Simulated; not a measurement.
# C2H6O2Zn: single points with varied inputs, part 2 of 2

Gaussian basis; the settings change from run to run.

## (7) r2SCAN/STO-3G

Options: atoms shaken by 0.15 Å, relativity set to none.

in.yaml reads:

```yaml
crystal:
  periodic: [false, false, false]
  atoms:
    - {symbol: C, position_ang: [-0.749967, -1.206581, 2.570977]}
    - {symbol: O, position_ang: [0.214133, 0.057947, 2.036639]}
    - {symbol: Zn, position_ang: [0.607286, 0.109293, 0.078935]}
    - {symbol: O, position_ang: [1.258948, 0.294931, -1.416421]}
    - {symbol: C, position_ang: [0.606736, 0.794738, -2.500633]}
    - {symbol: H, position_ang: [-0.954055, -0.676466, 3.478935]}
    - {symbol: H, position_ang: [-1.788836, -0.935360, 2.178548]}
    - {symbol: H, position_ang: [-0.225984, -1.780636, 2.667875]}
    - {symbol: H, position_ang: [-0.411029, 0.388284, -2.626378]}
    - {symbol: H, position_ang: [1.402024, 0.970117, -3.182983]}
    - {symbol: H, position_ang: [0.459839, 1.959184, -2.504064]}
basis:
  gaussian: {orbitals: STO-3G}
hamiltonian: {xc: {name: r2SCAN}, pseudopotentials: {relativity: none}}
output: {forces: true}
```

The run is started by

```console
dft run in.yaml --threads 4 --pin off --events-out ev --progress --plain --max-ram 10444MiB
```

Output, shortened:

```text
Functional definition: r2SCAN
  name "r2SCAN"
  cite "Furness, Kaplan, Ning, Perdew & Sun, J. Phys. Chem. Lett. 11, 8208 (2020) doi:10.1021/acs.jpclett.0c02405"
  cite "Furness, Kaplan, Ning, Perdew & Sun, J. Phys. Chem. Lett. 11, 9248 (2020) doi:10.1021/acs.jpclett.0c03077"
  parent r2scan
[...]
535 factors; integrals over basis functions are off by at most 5.5e-4 eV
[...]
a density is far from that of the atoms, so the factors are made again for it
558 factors; integrals over basis functions are off by at most 3.3e-5 eV
[...]
mean field -54030.71777622 eV, -1985.5922549402 hartree, gradient 2.5e-6 eV, S^2 0.000000; 0 other end points of the search recorded, 0 dependent functions left out
[...]
reference -54030.71778307 eV, -1985.5922551919 hartree; 32, 32 occupied and 12, 12 virtual orbitals, 558 factors
Total energy: -54030.71778307 eV, -1985.5922551919 hartree
[...]
Atom 1 at     0.214133     0.057947     2.036639 Å, force    -0.355322    -1.893833    -4.416324 eV/Å
Atom 2 at     0.607286     0.109293     0.078935 Å, force     1.157355     0.257421    -0.156445 eV/Å
Atom 3 at     1.258948     0.294931    -1.416421 Å, force    -0.801108    -2.372087     9.754803 eV/Å
Atom 4 at     0.606736     0.794738    -2.500633 Å, force    -1.692337     5.637671    -1.110295 eV/Å
Atom 5 at    -0.954055    -0.676466     3.478935 Å, force     0.548505    -0.333806     2.161703 eV/Å
Atom 6 at    -1.788836    -0.935360     2.178548 Å, force     1.696672    -2.714428    -1.042526 eV/Å
Atom 7 at    -0.225984    -1.780636     2.667875 Å, force    20.101265   -25.477521     3.016668 eV/Å
Atom 8 at    -0.411029     0.388284    -2.626378 Å, force     0.326394    -0.563055    -1.476362 eV/Å
Atom 9 at     1.402024     0.970117    -3.182983 Å, force     0.733199    -2.104989    -3.386057 eV/Å
Atom 10 at     0.459839     1.959184    -2.504064 Å, force    -0.966842    -1.217644     1.486955 eV/Å
Dipole moment:    -0.155416     0.057503    -0.263029 e Å
```

Wall time 22 s (4 threads of Arm Neoverse V2, shared host).

Largest force 37.435 eV/Å, dipole 1.49 D.

## (8) SPW92/cc-pVTZ-DK

Options: unrestricted orbitals.

in.yaml reads:

```yaml
crystal:
  periodic: [false, false, false]
  atoms:
    - {symbol: C, position_ang: [-0.715351, -0.890906, 2.491965]}
    - {symbol: O, position_ang: [0.039419, 0.119770, 1.882177]}
    - {symbol: Zn, position_ang: [0.526907, 0.159129, 0.187999]}
    - {symbol: O, position_ang: [1.187398, 0.251048, -1.444347]}
    - {symbol: C, position_ang: [0.559419, 0.843802, -2.547609]}
    - {symbol: H, position_ang: [-0.858618, -0.627703, 3.545692]}
    - {symbol: H, position_ang: [-1.712029, -1.007818, 2.045121]}
    - {symbol: H, position_ang: [-0.218488, -1.870029, 2.462974]}
    - {symbol: H, position_ang: [-0.399849, 0.370590, -2.797839]}
    - {symbol: H, position_ang: [1.214708, 0.734390, -3.418688]}
    - {symbol: H, position_ang: [0.376486, 1.917718, -2.407434]}
basis:
  gaussian: {orbitals: cc-pVTZ-DK}
magnetization: {spin_polarized: true, initial_magnetization: 0}
hamiltonian: {xc: {name: SPW92}}
```

Launched as before.

Output:

```text
Functional definition: SPW92
  name "SPW92"
  cite "Dirac, Proc. Camb. Phil. Soc. 26, 376 (1930) doi:10.1017/S0305004100016108"
  cite "Slater, Phys. Rev. 81, 385 (1951) doi:10.1103/PhysRev.81.385"
  cite "Perdew & Wang, Phys. Rev. B 45, 13244 (1992) doi:10.1103/PhysRevB.45.13244"
  exchange = slater_x
  correlation = pw_c
1544 factors; their error is unknown
mean field evaluation 1: about -54988.4477 eV, gradient 8.3e1 eV
mean field evaluation 2: about -54842.4182 eV, gradient 2.2e2 eV
mean field evaluation 4: about -55008.3845 eV, gradient 2.6e1 eV
mean field evaluation 8: about -55010.4586 eV, gradient 5.7e-2 eV
mean field evaluation 16: about -55010.4073 eV, gradient 1.6e-4 eV
mean field -55010.40730995 eV, -2021.5951812474 hartree, gradient 4.2e-5 eV, S^2 0.000000; 0 other end points of the search recorded, 0 dependent functions left out
reference -55010.40736242 eV, -2021.5951831756 hartree; 32, 32 occupied and 240, 240 virtual orbitals, 1544 factors
Total energy: -55010.40736242 eV, -2021.5951831756 hartree
Relativity: scalar
```

Run time: 2.4 s. Hardware: 4 threads of Arm Neoverse V2, shared host.

⟨S²⟩ 0.000.

## (9) r2SCAN0/ANO-RCC-VTZP

Options: D3(BJ) dispersion, high accuracy.

in.yaml: that of step 8 with these lines changed.

```diff
@@ -15,4 +15,5 @@
 basis:
-  gaussian: {orbitals: cc-pVTZ-DK}
-magnetization: {spin_polarized: true, initial_magnetization: 0}
-hamiltonian: {xc: {name: SPW92}}
+  gaussian: {orbitals: ANO-RCC-VTZP}
+hamiltonian: {xc: {name: r2SCAN0}, dispersion: d3bj}
+accuracy: high
+output: {forces: true}
```

Same command.

Output, shortened:

```text
Warning: the engine holds no damping parameters fitted to this dispersion correction and functional, so the run takes those fitted to r2scan0 beside the three-body term, which d3bj leaves out (hamiltonian.dispersion, under Limitations)
Functional definition: r2SCAN0
  name "r2SCAN0"
  cite "Bursch, Neugebauer, Ehlert & Grimme, J. Chem. Phys. 156, 134105 (2022) doi:10.1063/5.0086040"
  cite "Furness, Kaplan, Ning, Perdew & Sun, J. Phys. Chem. Lett. 11, 8208 (2020) doi:10.1021/acs.jpclett.0c02405"
  cite "Furness, Kaplan, Ning, Perdew & Sun, J. Phys. Chem. Lett. 11, 9248 (2020) doi:10.1021/acs.jpclett.0c03077"
  parent r2scan
[...]
5167 factors; integrals over basis functions are off by at most 4.5e-9 eV
[...]
mean field -55135.85222532 eV, -2026.2051968577 hartree, gradient 5.9e-8 eV, S^2 0.000000; 0 other end points of the search recorded, 0 dependent functions left out
[...]
reference -55135.85222770 eV, -2026.2051969449 hartree; 32, 32 occupied and 231, 231 virtual orbitals, 5167 factors
[...]
Relativity: scalar
Atom 0 at    -0.715351    -0.890906     2.491965 Å, force    -0.077443    -0.107524     0.056897 eV/Å
Atom 1 at     0.039419     0.119770     1.882177 Å, force     0.092143    -0.043162    -0.430128 eV/Å
Atom 2 at     0.526907     0.159129     0.187999 Å, force     0.016208     0.005415     0.007185 eV/Å
Atom 3 at     1.187398     0.251048    -1.444347 Å, force    -0.213320     0.005478     0.386328 eV/Å
Atom 4 at     0.559419     0.843802    -2.547609 Å, force    -0.070475     0.063163    -0.110166 eV/Å
Atom 5 at    -0.858618    -0.627703     3.545692 Å, force     0.040274    -0.030543    -0.205925 eV/Å
Atom 6 at    -1.712029    -1.007818     2.045121 Å, force     0.182266     0.035989     0.064583 eV/Å
Atom 7 at    -0.218488    -1.870029     2.462974 Å, force    -0.072315     0.183010    -0.007830 eV/Å
Atom 8 at    -0.399849     0.370590    -2.797839 Å, force     0.173039     0.071399     0.061650 eV/Å
Atom 9 at     1.214708     0.734390    -3.418688 Å, force    -0.110040     0.009805     0.181150 eV/Å
Atom 10 at     0.376486     1.917718    -2.407434 Å, force     0.039661    -0.193030    -0.003743 eV/Å
Dipole moment:    -0.270227    -0.081803    -0.096469 e Å
```

Wall time 5.1 min (4 threads of Arm Neoverse V2, shared host); peak memory 3 GiB.

Largest force 0.442 eV/Å, dipole 1.43 D.

## (10) B3LYP5/cc-pVTZ

in.yaml: that of step 9 with these lines changed.

```diff
@@ -15,5 +15,4 @@
 basis:
-  gaussian: {orbitals: ANO-RCC-VTZP}
-hamiltonian: {xc: {name: r2SCAN0}, dispersion: d3bj}
-accuracy: high
+  gaussian: {orbitals: cc-pVTZ}
+hamiltonian: {xc: {name: B3LYP5}}
 output: {forces: true}
```

Same command.

Output, shortened:

```text
Functional definition: B3LYP5
  name "B3LYP5"
  cite "Stephens, Devlin, Chabalowski & Frisch, J. Phys. Chem. 98, 11623 (1994) doi:10.1021/j100096a001"
  cite "Becke, Phys. Rev. A 38, 3098 (1988) doi:10.1103/PhysRevA.38.3098"
  cite "Lee, Yang & Parr, Phys. Rev. B 37, 785 (1988) doi:10.1103/PhysRevB.37.785"
  cite "Vosko, Wilk & Nusair, Can. J. Phys. 58, 1200 (1980) doi:10.1139/p80-159"
[...]
1606 factors; their error is unknown
[...]
mean field -54684.29204460 eV, -2009.6106662948 hartree, gradient 1.9e-5 eV, S^2 0.000000; 0 other end points of the search recorded, 0 dependent functions left out
[...]
reference -54684.29235293 eV, -2009.6106776256 hartree; 32, 32 occupied and 240, 240 virtual orbitals, 1606 factors
Total energy: -54684.29235293 eV, -2009.6106776256 hartree
Atom 0 at    -0.715351    -0.890906     2.491965 Å, force    -0.223304    -0.287150     0.195797 eV/Å
Atom 1 at     0.039419     0.119770     1.882177 Å, force     0.158884     0.260809     0.000869 eV/Å
Atom 2 at     0.526907     0.159129     0.187999 Å, force     0.001971     0.000981     0.002166 eV/Å
Atom 3 at     1.187398     0.251048    -1.444347 Å, force     0.232762    -0.143380     0.138293 eV/Å
Atom 4 at     0.559419     0.843802    -2.547609 Å, force    -0.171701     0.168102    -0.337261 eV/Å
Atom 5 at    -0.858618    -0.627703     3.545692 Å, force    -0.000861    -0.017022    -0.032093 eV/Å
Atom 6 at    -1.712029    -1.007818     2.045121 Å, force     0.028918    -0.006078     0.025511 eV/Å
Atom 7 at    -0.218488    -1.870029     2.462974 Å, force    -0.029130     0.024448     0.010369 eV/Å
Atom 8 at    -0.399849     0.370590    -2.797839 Å, force     0.030916     0.024304    -0.004595 eV/Å
Atom 9 at     1.214708     0.734390    -3.418688 Å, force    -0.027967     0.008523     0.021913 eV/Å
Atom 10 at     0.376486     1.917718    -2.407434 Å, force    -0.000488    -0.033536    -0.020970 eV/Å
Dipole moment:    -0.258554    -0.078266    -0.092294 e Å
```

Run time: 6 s. Hardware: 4 threads of Arm Neoverse V2, shared host; peak memory 0.84 GiB.

Largest force 0.414 eV/Å, dipole 1.37 D.

## (11) The runs in one table

```csv
level,charge,multiplicity,geometry,functions,energy (eV),time
BLYP/def2-TZVPD,0,1,relaxed,259,-54689.387,3.7 s
B97/def2-TZVP,0,1,relaxed,208,-54683.681,6.5 s
CAM-B3LYP/aug-cc-pVDZ,1,2,"relaxed, point charge",205,-54675.216,32 s
B97/cc-pVDZ,0,1,relaxed,129,-54682.465,5 s
B2GP-PLYP/ANO-RCC-VTZP,1,2,relaxed,263,-55118.901,91 s
r2SCAN/STO-3G,0,1,shaken,44,-54030.718,22 s
SPW92/cc-pVTZ-DK,0,1,relaxed,272,-55010.407,2.4 s
r2SCAN0/ANO-RCC-VTZP,0,1,relaxed,263,-55135.906,5.1 min
B3LYP5/cc-pVTZ,0,1,relaxed,272,-54684.292,6 s
```

## (12) What came out

What follows sums up all 2 parts.

```
                                         quantity                          value
                                             runs                              9
                                         quickest        SPW92/cc-pVTZ-DK, 2.4 s
                                          slowest  r2SCAN0/ANO-RCC-VTZP, 5.1 min
spread of total energies, same state and geometry                       453.4 eV
                  dipole, same state and geometry                 1.30 to 1.43 D
```

In words: r2SCAN0/ANO-RCC-VTZP took 127 times as long as SPW92/cc-pVTZ-DK. The jobs differ in tasks and options as well as level. The totals spread over 453 eV; they can't be compared across methods or bases. Some of these runs are scalar-relativistic and others not, which shifts the totals of all-electron atoms past neon by eV; core potentials, where a basis has them, take the core out of the total altogether. At the PBE0-D4/def2-TZVP geometry and in the same state, runs without warnings or point charges leave forces up to 0.80 eV/Å (BLYP/def2-TZVPD), against 37.4 eV/Å where the atoms were moved. At that geometry and state the dipole changes by 11 % between the lowest and highest value.
